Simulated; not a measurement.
# CH9GeNSi: one molecule under many settings, part 2 of 2

Gaussian basis; the settings change from run to run. The steps go on from the part before.

## Step 7: r2SCAN/def2-mTZVP

Set apart from the defaults: charge -1, multiplicity 2, coordinates scaled by 1.25, a grid of angular degree 11, D4 dispersion.

The input, in.yaml:

```yaml
crystal:
  periodic: [false, false, false]
  atoms:
    - {symbol: C, position_ang: [-0.439597, 1.541756, -1.020093]}
    - {symbol: N, position_ang: [-0.149029, 0.095783, 0.046362]}
    - {symbol: Si, position_ang: [0.751740, 0.414442, 1.970257]}
    - {symbol: Ge, position_ang: [-0.344788, -1.958472, -0.970746]}
    - {symbol: H, position_ang: [-1.551418, 1.363159, -1.799377]}
    - {symbol: H, position_ang: [-0.661933, 2.660441, -0.263189]}
    - {symbol: H, position_ang: [0.615755, 1.811905, -1.854706]}
    - {symbol: H, position_ang: [0.713256, -1.190821, 2.902079]}
    - {symbol: H, position_ang: [-0.199920, 1.725682, 2.889831]}
    - {symbol: H, position_ang: [2.522832, 1.000814, 1.883093]}
    - {symbol: H, position_ang: [-2.073160, -2.018678, -1.817921]}
    - {symbol: H, position_ang: [-0.169371, -3.307780, 0.378942]}
    - {symbol: H, position_ang: [1.011259, -2.181606, -2.325910]}
basis:
  gaussian: {orbitals: def2-mTZVP, final_grid: {core_spheres: 5, valence_spheres: 4, degree: 11}}
total_charge: -1
magnetization: {spin_polarized: true, initial_magnetization: 1}
hamiltonian: {xc: {name: r2SCAN}, dispersion: d4}
output: {forces: true}
```

The run is started by

```sh
$ dft run in.yaml --threads 4 --pin off --events-out ev --progress --plain --max-ram 10444MiB
```

What it wrote, cut to the lines that bear on the results:

```text
Functional definition: r2SCAN
  name "r2SCAN"
  cite "Furness, Kaplan, Ning, Perdew & Sun, J. Phys. Chem. Lett. 11, 8208 (2020) doi:10.1021/acs.jpclett.0c02405"
  cite "Furness, Kaplan, Ning, Perdew & Sun, J. Phys. Chem. Lett. 11, 9248 (2020) doi:10.1021/acs.jpclett.0c03077"
  parent r2scan
[...]
1275 factors; their error is unknown
[...]
mean field -67058.62492501 eV, -2464.3590120256 hartree, gradient 4.4e-5 eV, S^2 0.762386; 3 other end points of the search recorded, 0 dependent functions left out
[...]
reference -67058.62494718 eV, -2464.3590128404 hartree; 35, 34 occupied and 88, 89 virtual orbitals, 1275 factors
Total energy: -67058.74179860 eV, -2464.3633070508 hartree
Atom 0 at    -0.439597     1.541756    -1.020093 Å, force    -0.019870     0.710437    -0.159121 eV/Å
Atom 1 at    -0.149029     0.095783     0.046362 Å, force     0.116720     1.647901     0.020863 eV/Å
[...]
Atom 3 at    -0.344788    -1.958472    -0.970746 Å, force     0.159514     0.871872     0.205744 eV/Å
Atom 4 at    -1.551418     1.363159    -1.799377 Å, force     3.454707     0.384597     2.482858 eV/Å
Atom 5 at    -0.661933     2.660441    -0.263189 Å, force     0.702790    -3.455681    -2.269880 eV/Å
Atom 6 at     0.615755     1.811905    -1.854706 Å, force    -3.180368    -0.800712     2.494341 eV/Å
Atom 7 at     0.713256    -1.190821     2.902079 Å, force     0.114371     2.347672    -1.223810 eV/Å
Atom 8 at    -0.199920     1.725682     2.889831 Å, force     1.412240    -1.710278    -0.958671 eV/Å
Atom 9 at     2.522832     1.000814     1.883093 Å, force    -2.280793    -0.761272     0.454826 eV/Å
Atom 10 at    -2.073160    -2.018678    -1.817921 Å, force     1.651028    -0.226669     0.692854 eV/Å
Atom 11 at    -0.169371    -3.307780     0.378942 Å, force    -0.189746     1.112978    -1.457298 eV/Å
Atom 12 at     1.011259    -2.181606    -2.325910 Å, force    -1.389223    -0.099275     1.199671 eV/Å
Dipole moment:    -0.101753     0.005308    -0.205087 e Å
```

Run time: 13 s. Hardware: 4 threads of AMD EPYC, shared host.

Largest force 4.272 eV/Å, ⟨S²⟩ 0.762.

## Step 8: r2SCAN0/STO-3G

This run has atoms shaken by 0.03 Å, high accuracy.

The input, in.yaml:

```yaml
crystal:
  periodic: [false, false, false]
  atoms:
    - {symbol: C, position_ang: [-0.360624, 1.202358, -0.823110]}
    - {symbol: N, position_ang: [-0.095876, 0.039850, -0.013535]}
    - {symbol: Si, position_ang: [0.611122, 0.359793, 1.565342]}
    - {symbol: Ge, position_ang: [-0.263649, -1.561817, -0.784694]}
    - {symbol: H, position_ang: [-1.232896, 1.080953, -1.414001]}
    - {symbol: H, position_ang: [-0.507520, 2.114032, -0.210069]}
    - {symbol: H, position_ang: [0.493308, 1.470870, -1.465549]}
    - {symbol: H, position_ang: [0.622300, -0.922182, 2.311865]}
    - {symbol: H, position_ang: [-0.117830, 1.410262, 2.289168]}
    - {symbol: H, position_ang: [2.032815, 0.809656, 1.451278]}
    - {symbol: H, position_ang: [-1.688648, -1.633186, -1.461855]}
    - {symbol: H, position_ang: [-0.127429, -2.703571, 0.338313]}
    - {symbol: H, position_ang: [0.801206, -1.728627, -1.889671]}
basis:
  gaussian: {orbitals: STO-3G}
hamiltonian: {xc: {name: r2SCAN0}}
accuracy: high
```

The command is unchanged.

What it wrote, cut to the lines that bear on the results:

```text
Functional definition: r2SCAN0
  name "r2SCAN0"
  cite "Bursch, Neugebauer, Ehlert & Grimme, J. Chem. Phys. 156, 134105 (2022) doi:10.1063/5.0086040"
  cite "Furness, Kaplan, Ning, Perdew & Sun, J. Phys. Chem. Lett. 11, 8208 (2020) doi:10.1021/acs.jpclett.0c02405"
  cite "Furness, Kaplan, Ning, Perdew & Sun, J. Phys. Chem. Lett. 11, 9248 (2020) doi:10.1021/acs.jpclett.0c03077"
  parent r2scan
[...]
882 factors; integrals over basis functions are off by at most 4.7e-9 eV
[...]
mean field -66295.63462249 eV, -2436.3196355815 hartree, gradient 2.3e-8 eV, S^2 0.000000; 0 other end points of the search recorded, 0 dependent functions left out
reference -66295.63462296 eV, -2436.3196355987 hartree; 34, 34 occupied and 12, 12 virtual orbitals, 882 factors
Total energy: -66295.63462296 eV, -2436.3196355987 hartree
```

Run time: 7 s. Hardware: 4 threads of AMD EPYC, shared host.

## Step 9: PBE0-DH/x2c-TZVPPall

Set apart from the defaults: multiplicity 3, high accuracy.

The input, in.yaml:

```yaml
crystal:
  periodic: [false, false, false]
  atoms:
    - {symbol: C, position_ang: [-0.351677, 1.233404, -0.816074]}
    - {symbol: N, position_ang: [-0.119223, 0.076627, 0.037090]}
    - {symbol: Si, position_ang: [0.601392, 0.331553, 1.576206]}
    - {symbol: Ge, position_ang: [-0.275831, -1.566778, -0.776597]}
    - {symbol: H, position_ang: [-1.241134, 1.090527, -1.439502]}
    - {symbol: H, position_ang: [-0.529546, 2.128353, -0.210551]}
    - {symbol: H, position_ang: [0.492604, 1.449524, -1.483765]}
    - {symbol: H, position_ang: [0.570604, -0.952657, 2.321663]}
    - {symbol: H, position_ang: [-0.159936, 1.380546, 2.311864]}
    - {symbol: H, position_ang: [2.018266, 0.800651, 1.506475]}
    - {symbol: H, position_ang: [-1.658528, -1.614942, -1.454336]}
    - {symbol: H, position_ang: [-0.135497, -2.646224, 0.303154]}
    - {symbol: H, position_ang: [0.809007, -1.745285, -1.860728]}
basis:
  gaussian: {orbitals: x2c-TZVPPall}
magnetization: {spin_polarized: true, initial_magnetization: 2}
hamiltonian: {xc: {name: PBE0-DH}}
accuracy: high
```

Launched as before.

What it wrote, cut to the lines that bear on the results:

```text
Functional definition: PBE0-DH
  name "PBE0-DH"
  cite "Brémond & Adamo, J. Chem. Phys. 135, 024106 (2011) doi:10.1063/1.3604569"
  cite "Perdew, Burke & Ernzerhof, Phys. Rev. Lett. 77, 3865 (1996) doi:10.1103/PhysRevLett.77.3865"
[...]
4976 factors; integrals over basis functions are off by at most 4.9e-8 eV
[...]
mean field -67655.94156247 eV, -2486.3099935764 hartree, gradient 5.1e-8 eV, S^2 2.009297; 2 other end points of the search recorded, 0 dependent functions left out
16 core orbitals not correlated: weight in the atoms' cores, before any rotation towards them, 1.000 or more for the frozen orbitals, at most 0.000 for the correlated occupied ones
reference -67655.94156494 eV, -2486.3099936671 hartree; 19, 17 occupied and 243, 245 virtual orbitals, 4976 factors
second order -26.42567924 eV of doubles, -0.00000000 eV of singles
Total energy: -67659.24477484 eV, -2486.4313843921 hartree
Relativity: scalar
```

It took 1.8 min on 4 threads of AMD EPYC, shared host; peak memory 2.8 GiB.

⟨S²⟩ 2.009.

## Step 10: RPBE/def2-TZVPD

Options: a point charge of 2.00 e beside it, D3(BJ) dispersion, high accuracy.

Changes to in.yaml since step 9:

```diff
@@ -17,5 +17,4 @@
 basis:
-  gaussian: {orbitals: x2c-TZVPPall}
-magnetization: {spin_polarized: true, initial_magnetization: 2}
-hamiltonian: {xc: {name: PBE0-DH}}
+  gaussian: {orbitals: def2-TZVPD, point_charges: [{charge: 2.00, position_ang: [6.244, -0.985, 0.060]}]}
+hamiltonian: {xc: {name: RPBE}, dispersion: d3bj}
 accuracy: high
```

Launched as before.

What it wrote:

```text
Functional definition: RPBE
  name "RPBE"
  cite "Hammer, Hansen & Nørskov, Phys. Rev. B 59, 7413 (1999) doi:10.1103/PhysRevB.59.7413"
  cite "Perdew, Burke & Ernzerhof, Phys. Rev. Lett. 77, 3865 (1996) doi:10.1103/PhysRevLett.77.3865"
  parameter kappa = 0.804
  parameter beta = 0.06672455060314922
  exchange = rpbe_x(kappa = kappa, mu = beta*pi^2/3)
  correlation = pbe_c(beta = beta)
4327 factors; integrals over basis functions are off by at most 4.5e-9 eV
mean field evaluation 1: about -67056.1527 eV, gradient 7.6e1 eV
mean field evaluation 2: about -66971.7264 eV, gradient 1.7e2 eV
mean field evaluation 4: about -67067.4896 eV, gradient 1.5e1 eV
mean field evaluation 8: about -67067.8377 eV, gradient 4.8e-1 eV
mean field evaluation 16: about -67067.8380 eV, gradient 3.3e-5 eV
mean field -67067.83802091 eV, -2464.6975870552 hartree, gradient 1.8e-8 eV, S^2 0.000000; 0 other end points of the search recorded, 0 dependent functions left out
reference -67067.83802658 eV, -2464.6975872636 hartree; 34, 34 occupied and 218, 218 virtual orbitals, 4327 factors
Total energy: -67069.45349185 eV, -2464.7569545172 hartree
```

Run time: 33 s. Hardware: 4 threads of AMD EPYC, shared host; peak memory 1.8 GiB.

## Step 11: All runs side by side

```
               level  charge  multiplicity               geometry  functions  energy (eV)     time
         RPA/pcseg-2      -1             2                relaxed        263   -67505.418  5.2 min
       B3LYP/pcseg-2       0             1                 shaken        263   -67074.272      9 s
         wB97X/6-31G       0             1                relaxed         78   -67057.885    5.5 s
 PBE0-DH/def2-mTZVPP       1             2                 shaken        151   -67038.675     48 s
    RPBE/aug-cc-pVTZ       0             1                relaxed        408   -67069.578     14 s
   r2SCAN/def2-mTZVP      -1             2                 scaled        123   -67058.742     13 s
      r2SCAN0/STO-3G       0             1                 shaken         46   -66295.635      7 s
PBE0-DH/x2c-TZVPPall       0             3                relaxed        278   -67659.245  1.8 min
     RPBE/def2-TZVPD       0             1  relaxed, point charge        252   -67069.453     33 s
```

## Step 12: Results

The summary covers parts 1 to 2.

```
                                         quantity                 value
                                             runs                     9
                                         quickest    wB97X/6-31G, 5.5 s
                                          slowest  RPA/pcseg-2, 5.2 min
spread of total energies, same state and geometry               11.7 eV
```

RPA/pcseg-2 took 56 times as long as wB97X/6-31G. The jobs differ in tasks and options as well as level. 
